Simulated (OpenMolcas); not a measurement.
**Os³⁺ among point charges: CASSCF and CASPT2 levels and susceptibility**

Aim: the splitting of the states of Os³⁺ in the field of 6 point charges, its lowest levels with spin-orbit coupling and its magnetic susceptibility.

Program: OpenMolcas 26.06. Level of theory: state-averaged CASSCF and CASPT2, spin-orbit coupling by RASSI with atomic mean-field integrals. These are calculated values, not measurements, unless marked.

**1. The system**

| Quantity | Value |
| --- | --- |
| Species | Os³⁺ (osmium, Z = 76, 73 electrons) |
| Basis | ANO-RCC-VDZP [7s6p4d2f1g], 68 functions |
| Scalar Hamiltonian | DKH2, point nucleus |
| Inactive shells | 1s 2s 2p 3s 3p 3d 4s 4p 4d 4f 5s 5p |
| Active space | 5 electrons in 5 orbitals (5d) |
| Some configurations of this space | 5d⁵ |
| Orbitals | optimised for each spin and parity, averaged over all roots |

Outer shells as boxes (Hund's rule):

5d5
```
5d [↑ ][↑ ][↑ ][↑ ][↑ ]
```

The ion sits among 6 point charges of -0.65 e arranged as a trigonal prism (D3h), 2.02 Å from the ion, with a polar angle of 51.1° against the regular 49.1°.

Each step is its own input file, run in one work folder so that later steps find the files of earlier ones. Labels, J, g values, rates, χT and fits are worked out afterwards by a script from the matrices that RASSI stores.

**2. GATEWAY and SEWARD: basis and integrals**

a.inp

```
&GATEWAY
Coord
1

Os 0.0 0.0 0.0
Basis=ANO-RCC-VDZP
Group=NoSym
NoMove
AngMom=0.0 0.0 0.0
AMFI
XField
6 Angstrom 0
1.571254 0.000000 1.269473 -0.650000
-0.785627 1.360746 1.269473 -0.650000
-0.785627 -1.360746 1.269473 -0.650000
1.571254 0.000000 -1.269473 -0.650000
-0.785627 1.360746 -1.269473 -0.650000
-0.785627 -1.360746 -1.269473 -0.650000
&SEWARD
```

The run is started by

```bash
OMP_NUM_THREADS=1 MOLCAS_MEM=1689 MOLCAS_PROJECT=a pymolcas a.inp > a.log
```

What it wrote:

```text
Basis set label: OS.ANO-RCC...7S6P4D2F1G.

      Electronic valence basis set:
      ------------------
      Associated Effective Charge  76.000000 au
      Associated Actual Charge     76.000000 au
      Nuclear Model: Point charge

      Shell  nPrim  nBasis  Cartesian Spherical Contaminant
         s      24       7        X
         p      21       6        X
         d      15       4                 X
         f      11       2                 X
         g       4       1                 X
                  Relativistic Douglas-Kroll-Hess integrals:
                    - DKH order of Hamiltonian: 2
                    - DKH order of Properties : 0
                  Atomic mean-field integrals
```

**3. Reference wave functions, sextets, 1 root**

a.inp

```
&RASSCF
FileOrb=start.orb
Symmetry=1
Spin=6
nActEl=5 0 0
Inactive=34
Ras2=5
CIRoot=1 1 1
SDav=1
CIMx=300
Iter=120 100
PrWF=0.3
OrbListing=Nothing
MaxOrb=0
>>> COPY $Project.JobIph JOB001
```

The run is started by

```bash
OMP_NUM_THREADS=1 MOLCAS_MEM=1689 MOLCAS_PROJECT=a pymolcas a.inp > a.log
```

start.orb holds the contracted functions of the basis, ordered by shell, or the orbitals of the step before.

What it wrote, cut to the lines that bear on the results:

```text
[...]
      Number of active orbitals                  5
[...]
      Spin quantum number                      2.5
[...]
      Active orbitals                            5
[...]
      Number of CSFs                             1
      Number of root(s) required                 1
[...]
      Convergence after 11 iterations
[...]
      Natural orbitals and occupation numbers for root  1
      sym 1:   1.000000   1.000000   1.000000   1.000000   1.000000
::    RASSCF root number  1 Total energy: -17238.88680423
```

**4. CASSCF: quartets, 24 roots**

a.inp

```
&RASSCF
FileOrb=start.orb
Symmetry=1
Spin=4
nActEl=5 0 0
Inactive=34
Ras2=5
CIRoot=24 24 1
SDav=24
CIMx=300
Iter=120 100
PrWF=0.3
OrbListing=Nothing
MaxOrb=0
>>> COPY $Project.JobIph JOB002
```

What it wrote, cut to the lines that bear on the results:

```text
[...]
      Number of active orbitals                  5
[...]
      Spin quantum number                      1.5
[...]
      Active orbitals                            5
[...]
      Number of CSFs                            24
      Number of root(s) required                24
[...]
      Convergence after  8 iterations
[...]
      Natural orbitals and occupation numbers for root  1
      sym 1:   1.113909   0.886091   0.997208   0.304269   1.698523
      Natural orbitals and occupation numbers for root  2
      sym 1:   1.113909   0.304269   1.698523   0.886091   0.997208
      Natural orbitals and occupation numbers for root  3
      sym 1:   1.195529   0.804471   1.195529   0.804471   1.000000
::    RASSCF root number  1 Total energy: -17238.78122668
::    RASSCF root number  2 Total energy: -17238.78122668
::    RASSCF root number  3 Total energy: -17238.77627214
[...]
::    RASSCF root number 21 Total energy: -17238.69484935
::    RASSCF root number 22 Total energy: -17238.69480158
::    RASSCF root number 23 Total energy: -17238.69426922
::    RASSCF root number 24 Total energy: -17238.69426922
```

**5. CASSCF: doublets, 75 roots**

a.inp

```
&RASSCF
FileOrb=start.orb
Symmetry=1
Spin=2
nActEl=5 0 0
Inactive=34
Ras2=5
CIRoot=75 75 1
SDav=75
CIMx=300
Iter=120 100
PrWF=0.3
OrbListing=Nothing
MaxOrb=0
>>> COPY $Project.JobIph JOB003
```

What it wrote, cut to the lines that bear on the results:

```text
[...]
      Number of active orbitals                  5
[...]
      Spin quantum number                      0.5
[...]
      Active orbitals                            5
[...]
      Number of CSFs                            75
      Number of root(s) required                75
[...]
      Convergence after  7 iterations
[...]
      Natural orbitals and occupation numbers for root  1
      sym 1:   1.539800   0.968626   0.407160   0.406919   1.677495
      Natural orbitals and occupation numbers for root  2
      sym 1:   0.968627   1.539799   0.406919   0.407160   1.677496
      Natural orbitals and occupation numbers for root  3
      sym 1:   1.140387   1.140387   0.673497   0.673496   1.372233
::    RASSCF root number  1 Total energy: -17238.73320071
::    RASSCF root number  2 Total energy: -17238.73320071
::    RASSCF root number  3 Total energy: -17238.72996598
[...]
::    RASSCF root number 27 Total energy: -17238.68961750
::    RASSCF root number 28 Total energy: -17238.68842856
::    RASSCF root number 29 Total energy: -17238.68842856
::    RASSCF root number 30 Total energy: -17238.68687671
```

**6. State interaction with spin-orbit coupling**

a.inp

```
&RASSI
NrOfJobIphs=3 1 24 75
1
1 2 3 4 5 6 7 8 9 10 11 12 13 14 15 16 17 18 19 20 21 22 23 24
1 2 3 4 5 6 7 8 9 10 11 12 13 14 15 16 17 18 19 20 21 22 23 24 25 26 27
28 29 30 31 32 33 34 35 36 37 38 39 40 41 42 43 44 45 46 47 48 49 50 51
52 53 54 55 56 57 58 59 60 61 62 63 64 65 66 67 68 69 70 71 72 73 74 75
IphNames
JOB001
JOB002
JOB003
EJob
SpinOrbit
DIPRint=1.0
SOCoupling=1000.0
Subsets=2
Property=9
'ANGMOM' 1 'ANGMOM' 2 'ANGMOM' 3 'MLTPL  1' 1 'MLTPL  1' 2 'MLTPL  1' 3
'AMFI' 1 'AMFI' 2 'AMFI' 3
SOProperty=3
'ANGMOM' 1 'ANGMOM' 2 'ANGMOM' 3
```

What it wrote, cut to the lines that bear on the results:

```text
SPIN-FREE ENERGIES:
  (Shifted by EMIN (a.u.) =     -17238.8868042280)
 SF State       Relative EMIN(au)   Rel lowest level(eV)    D:o, cm**(-1)      L_eff
     1             0.0000000000        0.0000000000              0.0000         0.0
     2             0.1055775436        2.8729113178          23171.5925         3.5
     3             0.1055775442        2.8729113347          23171.5926         3.5
     4             0.1105320874        3.0077313216          24258.9891         4.0
     5             0.1106738985        3.0115901996          24290.1131         4.0
     6             0.1124211108        3.0591342685          24673.5819         4.0
     7             0.1130029024        3.0749656235          24801.2703         4.0
     8             0.1130029024        3.0749656235          24801.2703         4.0
     9             0.1141340616        3.1057460353          25049.5311         4.0
    10             0.1141340616        3.1057460353          25049.5311         4.0
[...]
Eigenvalues of complex Hamiltonian:
   -----------------------------------
  (Shifted by EMIN (a.u.) =     -17238.8868042280)
 SO State       Relative EMIN(au)   Rel lowest level(eV)    D:o, cm**(-1)     J-value
     1            -0.0143549010        0.0000000000              0.0000         1.2
     2            -0.0143549010        0.0000000000              0.0000         1.2
     3            -0.0138204840        0.0145422272            117.2910         2.1
     4            -0.0138204840        0.0145422272            117.2910         2.1
     5            -0.0137184478        0.0173187747            139.6853         2.5
     6            -0.0137184478        0.0173187747            139.6853         2.5
     7             0.0691854341        2.2732483264          18334.9843         1.5
     8             0.0691854341        2.2732483264          18334.9843         1.5
     9             0.0741500066        2.4083412242          19424.5820         2.5
    10             0.0741500066        2.4083412242          19424.5820         2.5
    11             0.0818322419        2.6173854985          21110.6377         2.3
[...]
```

These steps took 24 s in all on 1 thread of Arm Neoverse V2, shared host.

Spin-free states, with their symmetry labels:

| state | degeneracy | E (cm-1) | free-ion L (%) |
| --- | --- | --- | --- |
| 6A1 | 1 | 0 | S (100) |
| 4E | 2 | 23172 | G (78) |
| 4A2 | 1 | 24259 | G (96) |
| 4A1 | 1 | 24290 | G (96) |
| 4A1 | 1 | 24674 | G (100) |
| 4E | 2 | 24801 | G (100) |
| 4E | 2 | 25050 | G (100) |
| 4A2 | 1 | 29191 | P (100) |
| 4E | 2 | 29263 | D (56) |
| 4E | 2 | 30019 | D (99) |
| 4A1 | 1 | 31048 | D (100) |
| 4E | 2 | 31263 | P (51) |
| 2E | 2 | 33712 | I (76) |
| 2A1 | 1 | 34422 | I (87) |
| 2A2 | 1 | 34446 | I (88) |
| 2E | 2 | 34747 | I (91) |
| 2E | 2 | 34763 | I (91) |
| 2A1 | 1 | 35325 | I (99) |
| 2E | 2 | 35604 | I (100) |
| doublet | 2 | 35849 | I (100) |
| 2E | 2 | 38225 | D (60) |
| 2E | 2 | 39221 | D (62) |
| 2A1 | 1 | 40112 | F (61) |
| 2A2 | 1 | 40131 | F (60) |

With spin-orbit coupling:

```csv
E (cm-1),Degeneracy,Label,2S+1,g
0.0,2,E1/2,6,0.00 0.00 9.75
117.3,2,E3/2,6,0.00 0.00 5.86
139.7,2,E1/2,6,1.95 5.86 5.86
18335,2,E1/2,4,0.00 0.00 5.77
19425,2,E1/2,4,0.58 2.39 2.39
21111,2,E3/2,4,0.00 0.00 3.01
23072,2,E3/2,4,0.00 0.00 3.51
23260,2,E1/2,4,0.10 0.10 7.74
23416,2,E1/2,4,2.14 2.14 3.01
23634,2,E1/2,4,0.10 0.10 5.11
24236,2,E3/2,4,0.00 0.00 3.73
24279,2,E3/2,4,0.00 0.00 11.39
24516,2,E1/2,4,1.02 4.72 4.72
24747,2,E1/2,4,0.96 0.96 6.12
24760,2,E1/2,4,0.93 0.93 8.96
25343,2,E1/2,4,0.01 0.01 13.50
25446,2,E1/2,4,0.46 2.34 2.34
25730,2,E3/2,4,0.00 0.00 3.16
25759,2,E3/2,4,0.00 0.00 9.62
25987,2,E1/2,4,0.16 0.16 4.14
26050,2,E3/2,4,0.00 0.00 2.61
26145,2,E1/2,4,1.46 1.46 1.77
26155,2,E3/2,4,0.00 0.00 4.06
26353,2,E1/2,4,0.25 0.25 7.31
```

The table of states holds 24 of 66 computed; the rest, higher up, is left out. Labels of spin-orbit levels are those of the rotation subgroup (D3 for D3h). Principal g values are given for doublets only; a zero marks a field direction without first-order Zeeman splitting.

Powder χT (cm³ K/mol): 3.00 at 2 K, 3.05 at 5 K, 3.12 at 10 K, 3.26 at 20 K, 3.64 at 50 K, 3.97 at 100 K, 4.08 at 150 K, 4.12 at 200 K, 4.14 at 250 K, 4.15 at 300 K.

Orbitals of the lowest block (energies include the constant potential of the surroundings):

| shell | space | energy (hartree) | mean occupation | ⟨r²⟩ (bohr²) |
| --- | --- | --- | --- | --- |
| 1s | inactive | -2723.8619 | 2.000 | 0.000402 |
| 2s | inactive | -480.1418 | 2.000 | 0.00656 |
| 2p | inactive | -419.9679 | 6.000 | 0.00546 |
| 3s | inactive | -114.1945 | 2.000 | 0.0428 |
| 3p | inactive | -96.0958 | 6.000 | 0.0435 |
| 3d | inactive | -74.9429 | 10.000 | 0.0364 |
| 4s | inactive | -25.4300 | 2.000 | 0.211 |
| 4p | inactive | -19.3544 | 6.000 | 0.239 |
| 4d | inactive | -11.4809 | 10.000 | 0.277 |
| 4f | inactive | -2.7160 | 14.000 | 0.372 |
| 5s | inactive | -4.0641 | 2.000 | 1.17 |
| 5p | inactive | -2.3891 | 6.000 | 1.54 |
| 5d | RAS2 |  | 5.000 | 3.06 |

[end of part 1 of 2]
